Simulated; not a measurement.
# Al3Co2Ru: properties of a relaxed candidate, part 2 of 4

Aim: for this structure of Al3Co2Ru, compute bands, density of states and charges, tighten the relaxation, test it by its phonons and see how the gap depends on the functional.

DFT PBE, scalar-relativistic, plane waves, PAW. Earlier steps stand in the parts before.

## Step 3: Tight relaxation for the response runs, on the response runs' mesh and smearing

Contents of input.yaml:

```yaml
crystal:
  lattice:
    - [4.1099416203, 0.0, 0.0]
    - [-2.0549708101, 3.5593138513, 0.0]
    - [0.0, 0.0, 5.0461478813]
  atoms:
    - { symbol: Al, position: [0.3333333333, 0.6666666667, 0.3253947196] }
    - { symbol: Al, position: [0.6666666667, 0.3333333333, 0.6746052804] }
    - { symbol: Al, position: [0.0, 0.0, 0.0] }
    - { symbol: Co, position: [0.3333333333, 0.6666666667, 0.8367133063] }
    - { symbol: Co, position: [0.6666666667, 0.3333333333, 0.1632866937] }
    - { symbol: Ru, position: [0.0, 0.0, 0.5] }
basis:
  ecutwfc: 420
kpoints:
  mp_grid: { grid: [12, 12, 8] }
hamiltonian:
  xc: pbe
scf:
  occupations: { method: fermi_dirac, width: 0.15 }
output:
  forces: true
  stress: true
  eigenvalues: true
relax:
  adjacent_minimum: "off"
  f_tol: 0.001
  max_steps: 60
  cell: { stress_tol: 0.01 }
```

Launch:

```console
> dft run input.yaml --threads 1 --pin off --max-ram 2560MiB --backend cpu --events-out ev --progress --plain --runs-dir out
```

Standard output:

```text
Warning: RAYON_NUM_THREADS=1 ignored (pool sized by the plan → 1); use --threads N
band count auto-derived: 37 (N_el = 59.0; filled up to band 30; 36 by the electrons, moments and atoms)
Engine: dft, x86_64-unknown-linux-gnu
Pseudopotentials: kind: paw
Pseudopotential: Al, paw, valence charge 3, recommended cutoff 420 eV (normal), Al.paw
Pseudopotential: Co, paw, valence charge 17, recommended cutoff 420 eV (normal), Co.paw
Pseudopotential: Ru, paw, valence charge 16, recommended cutoff 420 eV (normal), Ru.paw
Functional definition: PBE
  parameter kappa = 0.804
  parameter beta = 0.06672455060314922
  exchange = pbe_x(kappa = kappa, mu = beta*pi^2/3)
  correlation = pbe_c(beta = beta)
Crystal: 6 atoms, lattice volume = 73.818 Å³
Basis set: ecut = 420 eV, 1409 PW (Γ), exchange–correlation on 60×60×72 points (8 copies of the dense FFT grid, shifted against one another)
Bands: 37, of which v1, the nominal top of the filled ones, is band 30 counted from 1 (29 counted from 0)
Symmetry: 12 space group operations
Space group: P-3m1 (ITA 164), of the structure as read, at distance tolerance 4.2e-5 Å
k-points: 131 of 1152
Non-local potential: Al, projectors of the file, l = 0: 2, l = 1: 2, l = 2: 1
Non-local potential: Co, projectors of the file, l = 0: 3, l = 1: 2, l = 2: 3, l = 3: 1
Non-local potential: Ru, projectors of the file, l = 0: 3, l = 1: 2, l = 2: 2, l = 3: 1
PAW form: soft (Blöchl's): semilocal exchange-correlation on the pseudo side does not see the compensation charge
PAW one-centre angular grid: Al, 110 points (default); XC on 64 Gauss nodes
PAW one-centre angular grid: Co, 590 points (default); XC on 64 Gauss nodes
PAW one-centre angular grid: Ru, 590 points (default); XC on 64 Gauss nodes
Initial density: superposition of atomic densities (neutral atoms: chi_scale 0, normalization atom), corrected by the library's trained network
Initial wavefunctions: pseudopotential atomic-orbital guess
Functional: x = pbe(κ = 0.804, μ = 0.2195149727645171), c = pbe(β = 0.06672455060314922)
SCF iter   1: F=—  HF=-17747.318865 eV  |F-HF|=—  |Δ(HF+E_count)|=         —  Δρ=4.53e-3  dr2=8.72e-3  ethr=1.77e-3  ⟨swp⟩=6.6  Hψ=20079  notcnv=0
preconditioner: auto → Kerker (q_TF=auto, 2.628 Å⁻¹)  [metal: Δε(μ)=0.036 eV  Ē_g=6.312 eV  σ=0.150 eV  W_gap=0.06  n_scr=22 (ndim 8)  ℏωp=25.6 eV  f_vac=0.000  D(μ)=2.15/eV (n_scr^D=20)]
SCF iter   2: F=—  HF=-17747.317391 eV  |F-HF|=—  |Δ(HF+E_count)|=   1.47e-3  Δρ=2.19e-3  dr2=2.36e-3  ethr=1.48e-5  ⟨swp⟩=2.2  Hψ=6838  notcnv=0
SCF iter   3: F=—  HF=-17747.317114 eV  |F-HF|=—  |Δ(HF+E_count)|=   2.76e-4  Δρ=5.12e-4  dr2=7.94e-5  ethr=4.00e-6  ⟨swp⟩=2.3  Hψ=7037  notcnv=0
SCF iter   4: F=—  HF=-17747.317223 eV  |F-HF|=—  |Δ(HF+E_count)|=   1.09e-4  Δρ=1.12e-4  dr2=5.27e-6  ethr=1.35e-7  ⟨swp⟩=2.0  Hψ=7349  notcnv=0
SCF iter   5: F=—  HF=-17747.317225 eV  |F-HF|=—  |Δ(HF+E_count)|=   1.42e-6  Δρ=8.44e-5  dr2=3.24e-6  ethr=8.93e-9  ⟨swp⟩=2.0  Hψ=8680  notcnv=0
SCF iter   6: F=-17747.317224 eV  HF=-17747.317224 eV  |F-HF|=3.83e-8  |Δ(HF+E_count)|=   3.02e-7  Δρ=8.93e-6  dr2=4.21e-8  ethr=1.69e-10  ⟨swp⟩=3.6  Hψ=18777  notcnv=0
SCF 1 converged in 6 iterations: F = -17747.317224 eV  dr2 = 4.21e-8
relax step   1: F+E_penalty+E_count = -17747.31722429 eV  Δ(F+E_penalty+E_count) = +0.000e0 eV  max|allowed force component| = 1.946e-2 eV/Å  Δτ_max = 0.0000 Å  P = +0.272 GPa  Ω = 73.818 Å³  (6 SCF iters, dr2 threshold 1.00e-7 eV, accepted)
Crystal: 6 atoms, lattice volume = 73.901 Å³
Initial density: handed on by an earlier stage of this run
Initial wavefunctions: those handed on with the density
iter 1 solved again at ethr=1.56e-7 eV; its pass at ethr=3.10e-3 eV (dr2=9.19e-5 eV) is discarded
SCF iter   1: F=—  HF=-17747.317190 eV  |F-HF|=—  |Δ(HF+E_count)|=         —  Δρ=2.49e-4  dr2=8.96e-5  ethr=1.56e-7  ⟨swp⟩=2.5  Hψ=20901  notcnv=0
preconditioner: auto → Kerker (q_TF=auto, 2.628 Å⁻¹)  [metal: Δε(μ)=0.024 eV  Ē_g=6.308 eV  σ=0.150 eV  W_gap=0.04  n_scr=22 (ndim 8)  ℏωp=25.6 eV  f_vac=0.000  D(μ)=2.15/eV (n_scr^D=20)]
SCF iter   2: F=—  HF=-17747.317293 eV  |F-HF|=—  |Δ(HF+E_count)|=   1.03e-4  Δρ=1.41e-4  dr2=3.37e-5  ethr=1.52e-7  ⟨swp⟩=1.0  Hψ=4847  notcnv=0
SCF iter   3: F=—  HF=-17747.317288 eV  |F-HF|=—  |Δ(HF+E_count)|=   4.56e-6  Δρ=2.23e-5  dr2=1.20e-6  ethr=5.72e-8  ⟨swp⟩=1.1  Hψ=4872  notcnv=0
iter 4 did not close the SCF: its close was put off for the readings that it lacked (scf_convergence_deferred on its scf_iter line)
SCF iter   4: F=-17747.317288 eV  HF=-17747.317288 eV  |F-HF|=1.26e-7  |Δ(HF+E_count)|=   2.60e-7  Δρ=1.17e-5  dr2=1.27e-7  ethr=2.04e-9  ⟨swp⟩=2.0  Hψ=6785  notcnv=0
iter 5 did not close the SCF: its close was put off for the readings that it lacked (scf_convergence_deferred on its scf_iter line)
SCF iter   5: F=-17747.317288 eV  HF=-17747.317288 eV  |F-HF|=6.08e-9  |Δ(HF+E_count)|=   1.84e-8  Δρ=4.13e-6  dr2=9.26e-9  ethr=2.15e-10  ⟨swp⟩=2.5  Hψ=7045  notcnv=0
SCF iter   6: F=-17747.317288 eV  HF=-17747.317288 eV  |F-HF|=2.00e-10  |Δ(HF+E_count)|=   1.47e-9  Δρ=4.72e-7  dr2=2.65e-10  ethr=1.57e-11  ⟨swp⟩=2.0  Hψ=13710  notcnv=0
SCF 2 converged in 6 iterations: F = -17747.317288 eV  dr2 = 2.65e-10
relax step   2: F+E_penalty+E_count = -17747.31728820 eV  Δ(F+E_penalty+E_count) = -6.391e-5 eV  max|allowed force component| = 9.335e-3 eV/Å  Δτ_max = 0.0010 Å  P = +0.061 GPa  Ω = 73.901 Å³  energy of the carried Pulay correction = -4.990e-5 eV  (6 SCF iters, dr2 threshold 2.14e-7 eV, accepted)
Crystal: 6 atoms, lattice volume = 73.926 Å³
iter 1 solved again at ethr=5.23e-8 eV; its pass at ethr=3.10e-3 eV (dr2=3.09e-5 eV) is discarded
SCF iter   1: F=—  HF=-17747.317184 eV  |F-HF|=—  |Δ(HF+E_count)|=         —  Δρ=1.49e-4  dr2=2.98e-5  ethr=5.23e-8  ⟨swp⟩=2.0  Hψ=19172  notcnv=0
preconditioner: auto → Kerker (q_TF=auto, 2.628 Å⁻¹)  [metal: Δε(μ)=0.024 eV  Ē_g=6.306 eV  σ=0.150 eV  W_gap=0.04  n_scr=22 (ndim 8)  ℏωp=25.6 eV  f_vac=0.000  D(μ)=2.15/eV (n_scr^D=20)]
SCF iter   2: F=—  HF=-17747.317296 eV  |F-HF|=—  |Δ(HF+E_count)|=   1.12e-4  Δρ=8.73e-5  dr2=1.30e-5  ethr=5.05e-8  ⟨swp⟩=1.0  Hψ=4847  notcnv=0
SCF iter   3: F=—  HF=-17747.317287 eV  |F-HF|=—  |Δ(HF+E_count)|=   8.48e-6  Δρ=1.30e-5  dr2=2.13e-7  ethr=2.20e-8  ⟨swp⟩=2.3  Hψ=6461  notcnv=0
SCF iter   4: F=—  HF=-17747.317286 eV  |F-HF|=—  |Δ(HF+E_count)|=   1.39e-6  Δρ=5.20e-6  dr2=2.34e-8  ethr=3.61e-10  ⟨swp⟩=2.0  Hψ=7664  notcnv=0
iter 5 did not close the SCF: its close was put off for the readings that it lacked (scf_convergence_deferred on its scf_iter line)
SCF iter   5: F=-17747.317286 eV  HF=-17747.317286 eV  |F-HF|=1.96e-9  |Δ(HF+E_count)|=   3.27e-9  Δρ=2.13e-6  dr2=2.57e-9  ethr=3.96e-11  ⟨swp⟩=2.1  Hψ=6878  notcnv=0
SCF iter   6: F=-17747.317286 eV  HF=-17747.317286 eV  |F-HF|=8.73e-11  |Δ(HF+E_count)|=  3.27e-10  Δρ=3.74e-7  dr2=1.27e-10  ethr=4.36e-12  ⟨swp⟩=2.0  Hψ=13819  notcnv=0
SCF 3 converged in 6 iterations: F = -17747.317286 eV  dr2 = 1.27e-10
relax step   3: F+E_penalty+E_count = -17747.31728573 eV  Δ(F+E_penalty+E_count) = +2.465e-6 eV  max|allowed force component| = 1.138e-3 eV/Å  Δτ_max = 0.0008 Å  P = +0.001 GPa  Ω = 73.926 Å³  energy of the carried Pulay correction = -6.451e-5 eV  (6 SCF iters, dr2 threshold 1.22e-8 eV, accepted)
iter 1 solved again at ethr=4.69e-10 eV; its pass at ethr=3.10e-3 eV (dr2=2.77e-7 eV) is discarded
SCF iter   1: F=—  HF=-17747.317175 eV  |F-HF|=—  |Δ(HF+E_count)|=         —  Δρ=1.26e-5  dr2=3.06e-7  ethr=4.69e-10  ⟨swp⟩=2.0  Hψ=19221  notcnv=0
SCF iter   2: F=—  HF=-17747.317286 eV  |F-HF|=—  |Δ(HF+E_count)|=   1.11e-4  Δρ=7.11e-6  dr2=1.18e-7  ethr=4.69e-10  ⟨swp⟩=2.0  Hψ=7084  notcnv=0
SCF iter   3: F=—  HF=-17747.317286 eV  |F-HF|=—  |Δ(HF+E_count)|=   1.67e-8  Δρ=2.09e-6  dr2=6.45e-9  ethr=1.99e-10  ⟨swp⟩=1.2  Hψ=4993  notcnv=0
SCF iter   4: F=—  HF=-17747.317286 eV  |F-HF|=—  |Δ(HF+E_count)|=   1.23e-9  Δρ=9.40e-7  dr2=8.79e-10  ethr=1.09e-11  ⟨swp⟩=2.4  Hψ=6958  notcnv=0
SCF iter   5: F=—  HF=-17747.317286 eV  |F-HF|=—  |Δ(HF+E_count)|=  1.42e-10  Δρ=3.95e-7  dr2=9.53e-11  ethr=1.49e-12  ⟨swp⟩=2.0  Hψ=6535  notcnv=0
SCF iter   6: F=-17747.317286 eV  HF=-17747.317286 eV  |F-HF|=3.64e-12  |Δ(HF+E_count)|=  1.82e-11  Δρ=1.24e-7  dr2=1.10e-11  ethr=1.00e-12  ⟨swp⟩=4.0  Hψ=15709  notcnv=0
SCF 4 converged in 6 iterations: F = -17747.317286 eV  dr2 = 1.10e-11
relax step   4: F+E_penalty+E_count = -17747.31728566 eV  Δ(F+E_penalty+E_count) = +6.868e-8 eV  max|allowed force component| = 2.759e-4 eV/Å  Δτ_max = 0.0001 Å  P = -0.000 GPa  Ω = 73.926 Å³  energy of the carried Pulay correction = -6.471e-5 eV  (6 SCF iters, dr2 threshold 8.09e-11 eV, accepted)
Initial wavefunctions: pseudopotential atomic-orbital guess (no wavefunctions were taken with the density)
iter 1 solved again at ethr=6.21e-7 eV; its pass at ethr=3.10e-3 eV (dr2=3.66e-4 eV) is discarded
SCF iter   1: F=—  HF=-17747.317247 eV  |F-HF|=—  |Δ(HF+E_count)|=         —  Δρ=7.38e-6  dr2=1.27e-8  ethr=6.21e-7  ⟨swp⟩=3.0  Hψ=30175  notcnv=0
eigensolver tolerance schedule: the retry pair's looser diagonalisation over-reported the residual by 28782.56 of it (diagonalisation noise at an unbounded share of the residual, at the tolerance the schedule requests for it); recorded, not acted on — ethr = c·dr2/N_el stays at c = 1.0e-1
SCF iter   2: F=—  HF=-17747.317355 eV  |F-HF|=—  |Δ(HF+E_count)|=   1.08e-4  Δρ=3.67e-6  dr2=2.95e-9  ethr=2.16e-11  ⟨swp⟩=3.0  Hψ=12575  notcnv=0
SCF iter   3: F=—  HF=-17747.317355 eV  |F-HF|=—  |Δ(HF+E_count)|=  1.16e-10  Δρ=1.54e-6  dr2=7.55e-10  ethr=5.00e-12  ⟨swp⟩=1.0  Hψ=4848  notcnv=0
SCF iter   4: F=—  HF=-17747.317355 eV  |F-HF|=—  |Δ(HF+E_count)|=  9.46e-11  Δρ=3.98e-7  dr2=9.21e-11  ethr=1.28e-12  ⟨swp⟩=2.6  Hψ=8286  notcnv=0
SCF iter   5: F=—  HF=-17747.317355 eV  |F-HF|=—  |Δ(HF+E_count)|=    0.00e0  Δρ=1.86e-7  dr2=2.49e-11  ethr=1.00e-12  ⟨swp⟩=1.0  Hψ=4847  notcnv=0
SCF iter   6: F=—  HF=-17747.317355 eV  |F-HF|=—  |Δ(HF+E_count)|=  3.64e-12  Δρ=1.07e-7  dr2=8.44e-12  ethr=1.00e-12  ⟨swp⟩=1.0  Hψ=4847  notcnv=0
iter 7 did not close the SCF: its close was put off for the readings that it lacked (scf_convergence_deferred on its scf_iter line)
SCF iter   7: F=-17747.317355 eV  HF=-17747.317355 eV  |F-HF|=0.00e0  |Δ(HF+E_count)|=  3.64e-12  Δρ=4.55e-8  dr2=1.68e-12  ethr=1.00e-12  ⟨swp⟩=1.0  Hψ=4847  notcnv=0
iter 8 did not close the SCF: its close was put off for the readings that it lacked (scf_convergence_deferred on its scf_iter line)
SCF iter   8: F=-17747.317355 eV  HF=-17747.317355 eV  |F-HF|=3.64e-12  |Δ(HF+E_count)|=  3.64e-12  Δρ=5.99e-9  dr2=3.08e-14  ethr=1.00e-12  ⟨swp⟩=1.0  Hψ=4847  notcnv=0
iter 9 did not close the SCF: its close was put off for the readings that it lacked (scf_convergence_deferred on its scf_iter line)
SCF iter   9: F=-17747.317355 eV  HF=-17747.317355 eV  |F-HF|=0.00e0  |Δ(HF+E_count)|=  3.64e-12  Δρ=3.01e-9  dr2=6.65e-15  ethr=1.00e-12  ⟨swp⟩=1.0  Hψ=4847  notcnv=0
iter 10 did not close the SCF: its close was put off for the readings that it lacked (scf_convergence_deferred on its scf_iter line)
SCF iter  10: F=-17747.317355 eV  HF=-17747.317355 eV  |F-HF|=7.28e-12  |Δ(HF+E_count)|=    0.00e0  Δρ=2.35e-10  dr2=5.61e-17  ethr=1.00e-12  ⟨swp⟩=1.0  Hψ=4847  notcnv=0
SCF iter  11: F=-17747.317355 eV  HF=-17747.317355 eV  |F-HF|=0.00e0  |Δ(HF+E_count)|=    0.00e0  Δρ=1.04e-10  dr2=8.08e-18  ethr=1.00e-12  ⟨swp⟩=1.6  Hψ=10638  notcnv=0
SCF 5 converged in 11 iterations: F = -17747.317355 eV  dr2 = 8.08e-18
relax step   5: F+E_penalty+E_count = -17747.31735472 eV  Δ(F+E_penalty+E_count) = -6.905e-5 eV  max|allowed force component| = 2.786e-4 eV/Å  Δτ_max = 0.0000 Å  P = +0.001 GPa  Ω = 73.926 Å³  stress off target by 1.15e-3 GPa  SCF on the basis re-selected at this cell (its energy is not comparable with the rows above)  (11 SCF iters)
basis re-selected at this cell: Δ(F+E_penalty+E_count) = -6.905e-5 eV, ΔP = +0.001 GPa vs the last step (what re-selecting the basis moved, of the pressure what is left beyond the Pulay correction that the steps carried, after the strain that the cell walked since its last selection, with what the two solves' SCF thresholds leave and, on support functions, any second-order correction that the steps lacked; it is no measure of the basis error at this ecutwfc). This SCF's stress stands 1.15e-3 GPa from its target on what of the cell is left free (relax.cell.stress_tol is 1.00e-2 GPa) and its largest allowed force component is 2.79e-4 eV/Å (relax.f_tol is 1.00e-3 eV/Å): within both
SCF converged after 11 iterations
Free energy (F): -17747.317355 eV
Harris-Foulkes:  -17747.317355 eV  (|F-HF|=0.00e0)
Internal energy: -17747.136494 eV  (E = F + TS)
E sigma→0 (E₀):  -17747.226924 eV
Entropy (-TS):   -0.180861 eV (-30.143 meV/atom)
Fermi energy:    14.785685 eV
--- Per-component energies (eV) ---
  E_band       = -691.911177
  E_kinetic    = 1508.558003
  E_local      = -9227.450472  (includes V_loc(G=0)·N_el)
  E_nonlocal   = 1288.008575
  E_hartree    = 3851.633903
  E_xc         = -633.260726
  E_vxc        = -743.734312  (∫ρ·V_xc dr)
  E_paw        = -7899.324781  (= ΣΔE_a)
  E_vpaw       = -1220.560704  (= ΣTr[D̂ρ^β])
  E_aug_tail   = -0.000070  (compensation charges beyond the density's cutoff)
  E_ewald      = -6635.300925
  E_smearing   = -0.180861  (= −TS)
  E_closure    = 0.000000  (closes the sum)
  Σ components = -17747.317355   (vs F -17747.317355, Δ=0.00e0)
--- Forces (eV/Å), atoms counted from 1 ---
  atom   1  Al     0.00000000     0.00000000     0.00027861
  atom   2  Al    -0.00000000    -0.00000000    -0.00027861
  atom   3  Al    -0.00000000    -0.00000000     0.00000000
  atom   4  Co    -0.00000000    -0.00000000    -0.00000613
  atom   5  Co     0.00000000     0.00000000     0.00000613
  atom   6  Ru    -0.00000000     0.00000000     0.00000000
  max |Σ_I F_I| component: 8.67e-19 eV/Å
--- Stress (GPa, compression-positive) ---
        0.001150       0.000000       0.000000
        0.000000       0.001150       0.000000
        0.000000       0.000000       0.000485
  P = ⅓ Tr σ = 0.0009 GPa (0.009 kbar)
--- Band table (eV; the first three rows and the last of 131) ---
  k-point 0: bands = ["-79.6242", "-79.6206", "-57.1644", "-42.9408", "-42.9408", "-42.9402", "-42.9262", "-42.9262", "-42.9261", "-27.2528", "-27.2385", "-27.2385", "4.3709", "8.9391", "9.6050", "11.0357", "11.0357", "11.7662", "11.7662", "11.9142", "11.9142", "13.8344", "13.8492", "13.8492", "13.8713", "13.9485", "13.9485", "14.3606", "14.3606", "14.3988", "17.9672", "17.9672", "18.6413", "18.6413", "19.0313", "20.6478", "20.7709"]
  k-point 1: bands = ["-79.6242", "-79.6206", "-57.1644", "-42.9408", "-42.9408", "-42.9402", "-42.9262", "-42.9262", "-42.9261", "-27.2530", "-27.2385", "-27.2385", "4.4693", "8.3995", "9.9549", "10.9611", "10.9611", "11.7097", "11.7097", "12.0683", "12.0683", "13.4290", "13.6108", "13.6108", "14.2766", "14.2766", "14.2972", "14.3288", "14.3288", "14.7211", "17.9755", "17.9755", "18.5622", "18.5622", "18.9413", "20.3437", "20.6897"]
  k-point 2: bands = ["-79.6243", "-79.6206", "-57.1644", "-42.9408", "-42.9408", "-42.9401", "-42.9262", "-42.9262", "-42.9262", "-27.2535", "-27.2385", "-27.2385", "4.7610", "7.5396", "10.3324", "10.8167", "10.8167", "11.6747", "11.6747", "12.2859", "12.2859", "13.3239", "13.4876", "13.4876", "14.1525", "14.2137", "14.2137", "14.6842", "14.6842", "15.8652", "17.8928", "17.8928", "18.5251", "18.5251", "18.6792", "19.9709", "20.4190"]
  k-point 130: bands = ["-79.6224", "-79.6224", "-57.1641", "-42.9434", "-42.9430", "-42.9430", "-42.9242", "-42.9240", "-42.9240", "-27.2530", "-27.2441", "-27.2441", "8.7817", "8.7817", "9.0922", "9.4547", "9.4547", "10.0353", "12.2082", "12.6634", "12.6634", "12.7655", "12.7655", "13.0901", "13.8745", "13.8967", "13.8967", "13.9643", "13.9970", "13.9970", "15.3504", "15.8884", "15.8884", "21.4521", "21.4521", "22.4885", "22.5930"]
--- Relaxed structure (4 steps of the walk, 4 accepted, 1 SCFs on fresh bases) ---
  F+E_penalty+E_count = -17747.31735472 eV   max|allowed force component| = 2.786e-4 eV/Å   (the final SCF, on the basis selected at the relaxed cell)
  cell:  # Å, volume = 73.9261 Å³
    - [4.111907123633282, -2.8881175985305523e-11, -1.2579524994774663e-34]
    - [-2.055953561791629, 3.5610160270830633, -2.1159400179361987e-33]
    - [-4.942407403167913e-33, 1.853402776187967e-33, 5.048710731458745]
  atoms:
    - { symbol: Al, position: [0.3333333333333332, 0.6666666666666665, 0.32531289985453404] }
    - { symbol: Al, position: [0.6666666666666666, 0.3333333333333333, 0.6746871001454657] }
    - { symbol: Al, position: [5.11709902538418e-35, 2.2451720055843357e-35, 2.238097831399061e-22] }
    - { symbol: Co, position: [0.3333333333333332, 0.6666666666666665, 0.8363568091196748] }
    - { symbol: Co, position: [0.6666666666666666, 0.3333333333333333, 0.163643190880325] }
    - { symbol: Ru, position: [-1.0655409037669603e-35, 1.3997097440327102e-35, 0.49999999999999994] }
```

It took 1.9 min on 1 thread of Intel Xeon at 2.70GHz, shared host; peak memory 0.59 GiB.

Relaxation path:

| step | energy from step 1 (eV/cell) | largest force component (eV/Å) | pressure (GPa) | volume (Å³) |
| --- | --- | --- | --- | --- |
| 1 | 0.0000 | 0.0195 | 0.27 | 73.82 |
| 2 | -0.0001 | 0.0093 | 0.06 | 73.90 |
| 3 | -0.0001 | 0.0011 | 0.00 | 73.93 |
| 4 | -0.0001 | 0.0003 | 0.00 | 73.93 |
| 5 | -0.0001 | 0.0003 | 0.00 | 73.93 |

Step 1 is the start. Step 5 repeats the geometry before it on a plane-wave basis chosen anew for that cell, so its energy need not be comparable with the rows above.

|  | before | after | change |
| --- | --- | --- | --- |
| a (Å) | 4.110 | 4.112 | 0.0 % |
| b (Å) | 4.110 | 4.112 | 0.0 % |
| c (Å) | 5.046 | 5.049 | +0.1 % |
| volume (Å³/atom) | 12.30 | 12.32 | +0.1 % |
| shortest distance (Å) | 2.466 | 2.469 | +0.1 % |
| space group (0.01 Å) | P-3m1 | P-3m1 | same |

Forces and stress were held to the start's 12 operations: a distortion of lower symmetry was not tested.

## Step 4: The same system, input altered

Contents of input.yaml:

```yaml
crystal:
  lattice:
    - [4.1119071236, 0.0, 0.0]
    - [-2.0559535618, 3.5610160271, 0.0]
    - [0.0, 0.0, 5.0487107315]
  atoms:
    - { symbol: Al, position: [0.3333333333, 0.6666666667, 0.3253128999] }
    - { symbol: Al, position: [0.6666666667, 0.3333333333, 0.6746871001] }
    - { symbol: Al, position: [0.0, 0.0, 0.0] }
    - { symbol: Co, position: [0.3333333333, 0.6666666667, 0.8363568091] }
    - { symbol: Co, position: [0.6666666667, 0.3333333333, 0.1636431909] }
    - { symbol: Ru, position: [0.0, 0.0, 0.5] }
basis:
  ecutwfc: 420
kpoints:
  mp_grid: { grid: [12, 12, 8] }
hamiltonian:
  xc: pbe
  pseudopotentials: { kind: nc }
scf:
  occupations: { method: fermi_dirac, width: 0.15 }
  max_iter: 50
output:
  forces: true
  eigenvalues: true
  stress: true
magnetization:
  spin_polarized: true
  spin_orbit: true
```

Launch:

```console
> dft run input.yaml --threads 1 --pin off --max-ram 2560MiB --backend cpu --events-out ev --progress --plain --runs-dir out
```

Standard output:

```text
Error: 2 input errors — fix all and re-run
  1. inconsistent input (magnetization.spin_orbit, magnetization.noncollinear): true requires noncollinear: true — spin–orbit coupling acts on 2-spinor wavefunctions; set both flags
  2. inconsistent input (magnetization.spin_orbit, hamiltonian.pseudopotentials.kind): true requires a fully-relativistic hamiltonian.pseudopotentials.kind (nc_fr or paw_fr), or kind: all_electron without datasets and paw, which then solves Dirac's equation on LAPW. paw_fr resolves this project's PAW files (source: dft) by j as it reads them
```

It took 0.03 s on 1 thread of Intel Xeon at 2.70GHz, shared host; peak memory 0.038 GiB.

## Step 5: What went wrong

Nothing was computed: the input was turned down at the start. It says: «2 input errors — fix all and re-run 1. inconsistent input (magnetization.spin_orbit, magnetization.noncollinear): true requires noncollinear: true — spin–orbit coupling acts on 2-spinor wavefunctions; set both flags»

The suspect setting: magnetization.spin_orbit is true. The potentials chosen hold no spin-orbit term, or the run isn't non-collinear.

The cure: delete magnetization.spin_orbit (the default then holds).

(Continued in part 3 of 4.)
